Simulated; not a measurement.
# InSi2H7: a spread of methods and bases

Aim: run InSi2H7 under a spread of inputs, and see what each costs and gives.

Method: the settings change from run to run; program: unnamed code, Gaussian basis.

**1. The geometry**

The structure was relaxed beforehand with PBE0-D4 in a triple-zeta def2 set. In takes a core potential in def2 sets; no spin-orbit term is included.

SMILES `[SiH3][SiH2][InH2]`, 10 atoms, charge 0, spin multiplicity 1.

Atoms are counted from 1 here; the program's logs count them from 0.

Bond lengths: Si1–Si2 2.339 Å, Si1–H4 1.488 Å, Si1–H5 1.489 Å, Si1–H6 1.489 Å, Si2–In3 2.571 Å, Si2–H7 1.491 Å, Si2–H8 1.492 Å, In3–H9 1.728 Å, In3–H10 1.728 Å. Angles: Si2–Si1–H4 112.1°, Si2–Si1–H5 109.8°, Si2–Si1–H6 109.9°, H4–Si1–H5 108.5°, H4–Si1–H6 108.5°, H5–Si1–H6 108.0°, Si1–Si2–In3 110.2°, Si1–Si2–H7 108.2°, Si1–Si2–H8 107.8°, In3–Si2–H7 111.8°, In3–Si2–H8 111.1°, H7–Si2–H8 107.6°, Si2–In3–H9 121.0°, Si2–In3–H10 120.2°, H9–In3–H10 118.8°.

**2. B2GP-PLYP/def2-SVP**

Set apart from the defaults: a point charge of 2.00 e beside it, relativity set to scalar.

in.yaml reads:

```yaml
crystal:
  periodic: [false, false, false]
  atoms:
    - {symbol: Si, position_ang: [-1.450944, 0.732259, -0.821554]}
    - {symbol: Si, position_ang: [0.023051, -0.982688, -0.222448]}
    - {symbol: In, position_ang: [1.884772, -0.062652, 1.293106]}
    - {symbol: H, position_ang: [-2.541053, 0.248652, -1.711493]}
    - {symbol: H, position_ang: [-0.707741, 1.812139, -1.527488]}
    - {symbol: H, position_ang: [-2.065690, 1.320537, 0.400466]}
    - {symbol: H, position_ang: [-0.761329, -2.056895, 0.451787]}
    - {symbol: H, position_ang: [0.588689, -1.557908, -1.477336]}
    - {symbol: H, position_ang: [1.761404, -0.160929, 3.013879]}
    - {symbol: H, position_ang: [3.268842, 0.707495, 0.601081]}
basis:
  gaussian: {orbitals: def2-SVP, point_charges: [{charge: 2.00, position_ang: [6.775, -0.888, -0.053]}]}
hamiltonian: {xc: {name: B2GP-PLYP}, pseudopotentials: {relativity: scalar}}
```

Launch:

```console
dft run in.yaml --threads 2 --pin off --events-out ev --progress --plain --max-ram 4352MiB
```

The log of the run:

```text
Functional definition: B2GP-PLYP
  name "B2GP-PLYP"
  cite "Karton, Tarnopolsky, Lamère, Schatz & Martin, J. Phys. Chem. A 112, 12868 (2008) doi:10.1021/jp801805p"
  cite "Becke, Phys. Rev. A 38, 3098 (1988) doi:10.1103/PhysRevA.38.3098"
  cite "Lee, Yang & Parr, Phys. Rev. B 37, 785 (1988) doi:10.1103/PhysRevB.37.785"
  parameter a = 0.65
  parameter c = 0.36
  exchange = (1 - a)*b88_x + a*exact_x
  correlation = (1 - c)*lyp_c + c*(mp2_os + mp2_ss)
1033 factors; integrals over basis functions are off by at most 1.2e-3 eV
mean field evaluation 1: about -21043.6926 eV, gradient 1.1e1 eV
mean field evaluation 2: about -21043.6960 eV, gradient 1.1e1 eV
mean field evaluation 4: about -21044.3105 eV, gradient 1.2e0 eV
mean field evaluation 8: about -21044.3157 eV, gradient 1.2e-2 eV
mean field evaluation 16: about -21044.3157 eV, gradient 1.5e-5 eV
mean field -21044.31570071 eV, -773.3643376514 hartree, gradient 4.2e-6 eV, S^2 0.000000; 0 other end points of the search recorded, 0 dependent functions left out
14 core orbitals not correlated: weight in the atoms' cores, before any rotation towards them, 1.000 or more for the frozen orbitals, at most 0.000 for the correlated occupied ones
reference -21044.31585381 eV, -773.3643432779 hartree; 14, 14 occupied and 69, 69 virtual orbitals, 1033 factors
second order -9.60911977 eV of doubles, -0.00000000 eV of singles
Total energy: -21047.77513693 eV, -773.4914695877 hartree
Relativity: scalar
```

Wall time 2.6 s (2 threads of Arm Neoverse V2, shared host).

**3. RPA/ANO-RCC-VTZP**

Changes to in.yaml since step 2:

```diff
@@ -14,3 +14,4 @@
 basis:
-  gaussian: {orbitals: def2-SVP, point_charges: [{charge: 2.00, position_ang: [6.775, -0.888, -0.053]}]}
-hamiltonian: {xc: {name: B2GP-PLYP}, pseudopotentials: {relativity: scalar}}
+  gaussian: {orbitals: ANO-RCC-VTZP}
+hamiltonian: {xc: {name: HF}}
+correlation: {method: rpa}
```

Launched as before.

The log of the run:

```text
Functional definition: HF
  name "HF"
  cite "Fock, Z. Phys. 61, 126 (1930) doi:10.1007/BF01340294"
  parent pbe
  exchange = exact_x
  correlation = 0
1517 factors; integrals over basis functions are off by at most 1.4e-3 eV
mean field evaluation 1: about -175820.6244 eV, gradient 1.7e1 eV
mean field evaluation 2: about -175820.6609 eV, gradient 1.7e1 eV
mean field evaluation 4: about -175822.2623 eV, gradient 3.8e0 eV
mean field evaluation 8: about -175822.2956 eV, gradient 1.6e-1 eV
mean field -175822.29584179 eV, -6461.3501955534 hartree, gradient 4.7e-6 eV, S^2 0.000000; 0 other end points of the search recorded, 0 dependent functions left out
28 core orbitals not correlated: weight in the atoms' cores, before any rotation towards them, 1.000 or more for the frozen orbitals, at most 0.000 for the correlated occupied ones
reference -175822.29584179 eV, -6461.3501955534 hartree; 14, 14 occupied and 192, 192 virtual orbitals, 1517 factors
Total energy: -175846.09413922 eV, -6462.2247668529 hartree
Relativity: scalar
```

Run time: 19 s. Hardware: 2 threads of Arm Neoverse V2, shared host; peak memory 0.76 GiB.

**4. wPBEh/x2c-TZVPPall**

Set apart from the defaults: multiplicity 3, restricted open-shell orbitals, atoms shaken by 0.15 Å.

in.yaml reads:

```yaml
crystal:
  periodic: [false, false, false]
  atoms:
    - {symbol: Si, position_ang: [-1.207179, 0.647174, -1.113325]}
    - {symbol: Si, position_ang: [0.094502, -1.078163, -0.209474]}
    - {symbol: In, position_ang: [1.933866, -0.216360, 1.270677]}
    - {symbol: H, position_ang: [-2.505628, 0.123788, -1.694906]}
    - {symbol: H, position_ang: [-0.721313, 1.986200, -1.472443]}
    - {symbol: H, position_ang: [-2.355300, 1.501270, 0.592909]}
    - {symbol: H, position_ang: [-0.600967, -1.926189, 0.504590]}
    - {symbol: H, position_ang: [0.521145, -1.555246, -1.387872]}
    - {symbol: H, position_ang: [1.763507, -0.362866, 2.819186]}
    - {symbol: H, position_ang: [3.423582, 0.616088, 0.705008]}
basis:
  gaussian: {orbitals: x2c-TZVPPall}
magnetization: {spin_polarized: false, initial_magnetization: 2}
hamiltonian: {xc: {name: wPBEh}}
output: {forces: true}
```

Launched as before.

The log of the run, shortened:

```text
Functional definition: wPBEh
  name "wPBEh"
  cite "Heyd, Scuseria & Ernzerhof, J. Chem. Phys. 118, 8207 (2003) doi:10.1063/1.1564060"
  cite "Krukau, Vydrov, Izmaylov & Scuseria, J. Chem. Phys. 125, 224106 (2006) doi:10.1063/1.2404663"
  cite "Heyd & Scuseria, J. Chem. Phys. 120, 7274 (2004) doi:10.1063/1.1668634"
  cite "Ernzerhof & Perdew, J. Chem. Phys. 109, 3313 (1998) doi:10.1063/1.476928"
  cite "Perdew, Burke & Ernzerhof, Phys. Rev. Lett. 77, 3865 (1996) doi:10.1103/PhysRevLett.77.3865"
  parent pbe
[...]
1699 factors; their error is unknown
130 factors; integrals over basis functions are off by at most 1.0e-6 eV
[...]
mean field -175911.06499375 eV, -6464.6124017178 hartree, gradient 7.8e-6 eV, S^2 2.000000; 5 other end points of the search recorded, 0 dependent functions left out
[...]
Relativity: scalar
Atom 0 at    -1.207179     0.647174    -1.113325 Å, force     0.679732    -1.712954    -1.362490 eV/Å
Atom 1 at     0.094502    -1.078163    -0.209474 Å, force     1.155280     4.886708    -0.082801 eV/Å
Atom 2 at     1.933866    -0.216360     1.270677 Å, force     1.221938     0.806822    -2.563937 eV/Å
Atom 3 at    -2.505628     0.123788    -1.694906 Å, force     0.268235     0.613457     0.330380 eV/Å
Atom 4 at    -0.721313     1.986200    -1.472443 Å, force    -0.170275     0.243569     0.190723 eV/Å
Atom 5 at    -2.355300     1.501270     0.592909 Å, force    -0.867891     0.628537     1.114510 eV/Å
Atom 6 at    -0.600967    -1.926189     0.504590 Å, force    -2.683512    -3.092438     2.343842 eV/Å
Atom 7 at     0.521145    -1.555246    -1.387872 Å, force     1.259917    -1.804336    -2.904158 eV/Å
Atom 8 at     1.763507    -0.362866     2.819186 Å, force    -0.275141    -0.242920     2.812164 eV/Å
Atom 9 at     3.423582     0.616088     0.705008 Å, force    -0.588283    -0.326444     0.121767 eV/Å
Dipole moment:    -0.112290    -0.073475     0.161751 e Å
```

It took 52 s on 2 threads of Arm Neoverse V2, shared host; peak memory 1.4 GiB.

Largest force 5.022 eV/Å, dipole 1.01 D.

**5. CCSD(T)/def2-mTZVPP**

Set apart from the defaults: high accuracy.

in.yaml reads:

```yaml
crystal:
  periodic: [false, false, false]
  atoms:
    - {symbol: Si, position_ang: [-1.450944, 0.732259, -0.821554]}
    - {symbol: Si, position_ang: [0.023051, -0.982688, -0.222448]}
    - {symbol: In, position_ang: [1.884772, -0.062652, 1.293106]}
    - {symbol: H, position_ang: [-2.541053, 0.248652, -1.711493]}
    - {symbol: H, position_ang: [-0.707741, 1.812139, -1.527488]}
    - {symbol: H, position_ang: [-2.065690, 1.320537, 0.400466]}
    - {symbol: H, position_ang: [-0.761329, -2.056895, 0.451787]}
    - {symbol: H, position_ang: [0.588689, -1.557908, -1.477336]}
    - {symbol: H, position_ang: [1.761404, -0.160929, 3.013879]}
    - {symbol: H, position_ang: [3.268842, 0.707495, 0.601081]}
basis:
  gaussian: {orbitals: def2-mTZVPP}
hamiltonian: {xc: {name: HF}}
correlation: {method: ccsd_t}
accuracy: high
```

Same command.

The log of the run, shortened:

```text
Functional definition: HF
  name "HF"
  cite "Fock, Z. Phys. 61, 126 (1930) doi:10.1007/BF01340294"
  parent pbe
[...]
2701 factors; integrals over basis functions are off by at most 3.7e-9 eV
[...]
mean field -20983.47419216 eV, -771.1284534521 hartree, gradient 8.8e-8 eV, S^2 0.000000; 0 other end points of the search recorded, 0 dependent functions left out
14 core orbitals not correlated: weight in the atoms' cores, before any rotation towards them, 1.000 or more for the frozen orbitals, at most 0.000 for the correlated occupied ones
reference -20983.47419216 eV, -771.1284534521 hartree; 14, 14 occupied and 97, 97 virtual orbitals, 2701 factors
second order -9.24914057 eV of doubles, -0.00000000 eV of singles
cycle   1  -10.34726886 eV  change    -1.1e0 eV  update   9.5e-2
[...]
cycle  21  -10.86535835 eV  change  -7.8e-11 eV  update   2.8e-9
perturbative correction -0.33449148 eV, -0.0122923352 hartree
Total energy: -20994.67404199 eV, -771.5400403418 hartree
```

Wall time 38 s (2 threads of Arm Neoverse V2, shared host); peak memory 1.2 GiB.

T1 0.013.

**6. RPA/def2-mTZVPP**

Options: correlated electrons set to outside_noble_gas, high accuracy.

Changes to in.yaml since step 5:

```diff
@@ -16,3 +16,3 @@
 hamiltonian: {xc: {name: HF}}
-correlation: {method: ccsd_t}
+correlation: {method: rpa, electrons: outside_noble_gas}
 accuracy: high
```

Launched as before.

The log of the run:

```text
Functional definition: HF
  name "HF"
  cite "Fock, Z. Phys. 61, 126 (1930) doi:10.1007/BF01340294"
  parent pbe
  exchange = exact_x
  correlation = 0
2701 factors; integrals over basis functions are off by at most 3.7e-9 eV
mean field evaluation 1: about -20982.1729 eV, gradient 1.4e1 eV
mean field evaluation 2: about -20982.2203 eV, gradient 1.4e1 eV
mean field evaluation 4: about -20983.4617 eV, gradient 1.9e0 eV
mean field evaluation 8: about -20983.4741 eV, gradient 7.8e-2 eV
mean field -20983.47419216 eV, -771.1284534521 hartree, gradient 8.8e-8 eV, S^2 0.000000; 0 other end points of the search recorded, 0 dependent functions left out
19 core orbitals not correlated: weight in the atoms' cores, before any rotation towards them, 0.996 or more for the frozen orbitals, at most 0.003 for the correlated occupied ones
reference -20983.47419216 eV, -771.1284534521 hartree; 9, 9 occupied and 97, 97 virtual orbitals, 2701 factors
Total energy: -20993.98847160 eV, -771.5148460950 hartree
```

Wall time 8 s (2 threads of Arm Neoverse V2, shared host); peak memory 0.72 GiB.

**7. PBE0/def2-TZVPP**

This run has coordinates scaled by 1.05, D4 dispersion, relativity set to none.

in.yaml reads:

```yaml
crystal:
  periodic: [false, false, false]
  atoms:
    - {symbol: Si, position_ang: [-1.523492, 0.768872, -0.862632]}
    - {symbol: Si, position_ang: [0.024204, -1.031822, -0.233570]}
    - {symbol: In, position_ang: [1.979011, -0.065784, 1.357761]}
    - {symbol: H, position_ang: [-2.668106, 0.261084, -1.797068]}
    - {symbol: H, position_ang: [-0.743128, 1.902746, -1.603862]}
    - {symbol: H, position_ang: [-2.168974, 1.386564, 0.420489]}
    - {symbol: H, position_ang: [-0.799396, -2.159740, 0.474377]}
    - {symbol: H, position_ang: [0.618124, -1.635803, -1.551203]}
    - {symbol: H, position_ang: [1.849474, -0.168975, 3.164573]}
    - {symbol: H, position_ang: [3.432284, 0.742869, 0.631135]}
basis:
  gaussian: {orbitals: def2-TZVPP}
hamiltonian: {xc: {name: PBE0}, dispersion: d4, pseudopotentials: {relativity: none}}
output: {forces: true}
```

Same command.

The log of the run, shortened:

```text
Functional definition: PBE0
  name "PBE0"
  cite "Adamo & Barone, J. Chem. Phys. 110, 6158 (1999) doi:10.1063/1.478522"
  cite "Perdew, Burke & Ernzerhof, Phys. Rev. Lett. 77, 3865 (1996) doi:10.1103/PhysRevLett.77.3865"
  parent pbe
[...]
1476 factors; their error is unknown
[...]
mean field -21035.72436021 eV, -773.0486117115 hartree, gradient 7.4e-5 eV, S^2 0.000000; 0 other end points of the search recorded, 0 dependent functions left out
[...]
reference -21035.72440952 eV, -773.0486135237 hartree; 28, 28 occupied and 204, 204 virtual orbitals, 1476 factors
Total energy: -21035.90697047 eV, -773.0553225151 hartree
Atom 0 at    -1.523492     0.768872    -0.862632 Å, force    -0.101097     0.159436    -0.028436 eV/Å
Atom 1 at     0.024204    -1.031822    -0.233570 Å, force    -0.225078    -0.182441    -0.222216 eV/Å
Atom 2 at     1.979011    -0.065784     1.357761 Å, force     0.071215     0.060526     0.058690 eV/Å
Atom 3 at    -2.668106     0.261084    -1.797068 Å, force     0.839719     0.369702     0.685042 eV/Å
Atom 4 at    -0.743128     1.902746    -1.603862 Å, force    -0.568476    -0.833247     0.543219 eV/Å
Atom 5 at    -2.168974     1.386564     0.420489 Å, force     0.474364    -0.454111    -0.936664 eV/Å
Atom 6 at    -0.799396    -2.159740     0.474377 Å, force     0.587076     0.803016    -0.509334 eV/Å
Atom 7 at     0.618124    -1.635803    -1.551203 Å, force    -0.427174     0.425750     0.939659 eV/Å
Atom 8 at     1.849474    -0.168975     3.164573 Å, force     0.051567     0.043713    -0.869709 eV/Å
Atom 9 at     3.432284     0.742869     0.631135 Å, force    -0.702117    -0.392343     0.339751 eV/Å
Dipole moment:     0.044886    -0.041135     0.022724 e Å
```

It took 6.5 s on 2 threads of Arm Neoverse V2, shared host; peak memory 0.64 GiB.

Largest force 1.146 eV/Å, dipole 0.31 D.

**8. revPBE/def2-SVP**

This run has multiplicity 3, D3(BJ) dispersion, high accuracy.

in.yaml reads:

```yaml
crystal:
  periodic: [false, false, false]
  atoms:
    - {symbol: Si, position_ang: [-1.450944, 0.732259, -0.821554]}
    - {symbol: Si, position_ang: [0.023051, -0.982688, -0.222448]}
    - {symbol: In, position_ang: [1.884772, -0.062652, 1.293106]}
    - {symbol: H, position_ang: [-2.541053, 0.248652, -1.711493]}
    - {symbol: H, position_ang: [-0.707741, 1.812139, -1.527488]}
    - {symbol: H, position_ang: [-2.065690, 1.320537, 0.400466]}
    - {symbol: H, position_ang: [-0.761329, -2.056895, 0.451787]}
    - {symbol: H, position_ang: [0.588689, -1.557908, -1.477336]}
    - {symbol: H, position_ang: [1.761404, -0.160929, 3.013879]}
    - {symbol: H, position_ang: [3.268842, 0.707495, 0.601081]}
basis:
  gaussian: {orbitals: def2-SVP}
magnetization: {spin_polarized: true, initial_magnetization: 2}
hamiltonian: {xc: {name: revPBE}, dispersion: d3bj}
accuracy: high
output: {forces: true}
```

Launched as before.

The log of the run, shortened:

```text
Functional definition: revPBE
  name "revPBE"
  cite "Zhang & Yang, Phys. Rev. Lett. 80, 890 (1998) doi:10.1103/PhysRevLett.80.890"
  cite "Perdew, Burke & Ernzerhof, Phys. Rev. Lett. 77, 3865 (1996) doi:10.1103/PhysRevLett.77.3865"
[...]
2239 factors; integrals over basis functions are off by at most 9.0e-9 eV
[...]
mean field -21031.94355953 eV, -772.9096698493 hartree, gradient 9.9e-8 eV, S^2 2.003253; 6 other end points of the search recorded, 0 dependent functions left out
[...]
reference -21031.94356586 eV, -772.9096700819 hartree; 29, 27 occupied and 68, 70 virtual orbitals, 2239 factors
Total energy: -21032.42918890 eV, -772.9275163996 hartree
Atom 0 at    -1.450944     0.732259    -0.821554 Å, force     0.119669     0.647066     0.269535 eV/Å
Atom 1 at     0.023051    -0.982688    -0.222448 Å, force    -0.666381    -0.363066    -0.575038 eV/Å
Atom 2 at     1.884772    -0.062652     1.293106 Å, force     1.023246     0.449344     0.820669 eV/Å
Atom 3 at    -2.541053     0.248652    -1.711493 Å, force    -0.316348    -0.322595    -0.313336 eV/Å
Atom 4 at    -0.707741     1.812139    -1.527488 Å, force     0.188695     0.131295    -0.151077 eV/Å
Atom 5 at    -2.065690     1.320537     0.400466 Å, force    -0.098007     0.024612     0.249003 eV/Å
Atom 6 at    -0.761329    -2.056895     0.451787 Å, force     0.022630    -0.220230     0.346376 eV/Å
Atom 7 at     0.588689    -1.557908    -1.477336 Å, force     0.335010    -0.110146    -0.183000 eV/Å
Atom 8 at     1.761404    -0.160929     3.013879 Å, force    -0.565332    -0.264073     0.181316 eV/Å
Atom 9 at     3.268842     0.707495     0.601081 Å, force    -0.043181     0.027793    -0.644447 eV/Å
Dipole moment:    -0.409882    -0.103252    -0.306119 e Å
```

Wall time 12 s (2 threads of Arm Neoverse V2, shared host); peak memory 0.37 GiB.

Largest force 1.387 eV/Å, dipole 2.51 D, ⟨S²⟩ 2.003.

**9. r2SCAN/def2-TZVPD**

This run has coordinates scaled by 1.12.

in.yaml reads:

```yaml
crystal:
  periodic: [false, false, false]
  atoms:
    - {symbol: Si, position_ang: [-1.625058, 0.820131, -0.920141]}
    - {symbol: Si, position_ang: [0.025817, -1.100610, -0.249141]}
    - {symbol: In, position_ang: [2.110945, -0.070170, 1.448279]}
    - {symbol: H, position_ang: [-2.845980, 0.278490, -1.916873]}
    - {symbol: H, position_ang: [-0.792670, 2.029595, -1.710787]}
    - {symbol: H, position_ang: [-2.313572, 1.479001, 0.448522]}
    - {symbol: H, position_ang: [-0.852689, -2.303723, 0.506002]}
    - {symbol: H, position_ang: [0.659332, -1.744857, -1.654616]}
    - {symbol: H, position_ang: [1.972772, -0.180240, 3.375545]}
    - {symbol: H, position_ang: [3.661103, 0.792394, 0.673211]}
basis:
  gaussian: {orbitals: def2-TZVPD}
hamiltonian: {xc: {name: r2SCAN}}
output: {forces: true}
```

Launched as before.

The log of the run, shortened:

```text
Functional definition: r2SCAN
  name "r2SCAN"
  cite "Furness, Kaplan, Ning, Perdew & Sun, J. Phys. Chem. Lett. 11, 8208 (2020) doi:10.1021/acs.jpclett.0c02405"
  cite "Furness, Kaplan, Ning, Perdew & Sun, J. Phys. Chem. Lett. 11, 9248 (2020) doi:10.1021/acs.jpclett.0c03077"
  parent r2scan
[...]
1338 factors; their error is unknown
[...]
mean field -21041.22536015 eV, -773.2507697307 hartree, gradient 2.8e-5 eV, S^2 0.000000; 0 other end points of the search recorded, 0 dependent functions left out
[...]
reference -21041.22538516 eV, -773.2507706497 hartree; 28, 28 occupied and 177, 177 virtual orbitals, 1338 factors
Total energy: -21041.22538516 eV, -773.2507706497 hartree
Atom 0 at    -1.625058     0.820131    -0.920141 Å, force    -0.282185     0.405475    -0.093129 eV/Å
Atom 1 at     0.025817    -1.100610    -0.249141 Å, force    -0.424037    -0.484472    -0.449219 eV/Å
Atom 2 at     2.110945    -0.070170     1.448279 Å, force     0.203488     0.135958     0.164372 eV/Å
Atom 3 at    -2.845980     0.278490    -1.916873 Å, force     1.594942     0.715398     1.303885 eV/Å
Atom 4 at    -0.792670     2.029595    -1.710787 Å, force    -1.095110    -1.585323     1.036034 eV/Å
Atom 5 at    -2.313572     1.479001     0.448522 Å, force     0.900329    -0.861450    -1.795744 eV/Å
Atom 6 at    -0.852689    -2.303723     0.506002 Å, force     1.108214     1.510847    -0.973663 eV/Å
Atom 7 at     0.659332    -1.744857    -1.654616 Å, force    -0.816869     0.796293     1.775533 eV/Å
Atom 8 at     1.972772    -0.180240     3.375545 Å, force     0.099497     0.084001    -1.596266 eV/Å
Atom 9 at     3.661103     0.792394     0.673211 Å, force    -1.288268    -0.716726     0.628197 eV/Å
Dipole moment:     0.054516    -0.042744     0.029671 e Å
```

Run time: 7.5 s. Hardware: 2 threads of Arm Neoverse V2, shared host; peak memory 0.29 GiB.

Largest force 2.188 eV/Å, dipole 0.36 D.

**10. The runs in one table**

| level | charge | multiplicity | geometry | functions | energy (eV) | time |
| --- | --- | --- | --- | --- | --- | --- |
| B2GP-PLYP/def2-SVP | 0 | 1 | relaxed, point charge | 97 | -21047.775 | 2.6 s |
| RPA/ANO-RCC-VTZP | 0 | 1 | relaxed | 234 | -175846.094 | 19 s |
| wPBEh/x2c-TZVPPall | 0 | 3 | shaken | 242 | -175911.065 | 52 s |
| CCSD(T)/def2-mTZVPP | 0 | 1 | relaxed | 125 | -20994.674 | 38 s |
| RPA/def2-mTZVPP | 0 | 1 | relaxed | 125 | -20993.988 | 8 s |
| PBE0/def2-TZVPP | 0 | 1 | scaled | 232 | -21035.907 | 6.5 s |
| revPBE/def2-SVP | 0 | 3 | relaxed | 97 | -21032.429 | 12 s |
| r2SCAN/def2-TZVPD | 0 | 1 | scaled | 205 | -21041.225 | 7.5 s |

**11. Summary of results**

```
                                         quantity                      value
                                             runs                          8
                                         quickest  B2GP-PLYP/def2-SVP, 2.6 s
                                          slowest   wPBEh/x2c-TZVPPall, 52 s
spread of total energies, same state and geometry                154852.1 eV
```

In words: Run time spans a factor of 20, from B2GP-PLYP/def2-SVP to wPBEh/x2c-TZVPPall. The jobs differ in tasks and options as well as level. Total energies at one charge and spin differ by 154852 eV between levels, so only differences within one level mean anything. Some of these runs are scalar-relativistic and others not, which shifts the totals of all-electron atoms past neon by eV; core potentials, where a basis has them, take the core out of the total altogether.
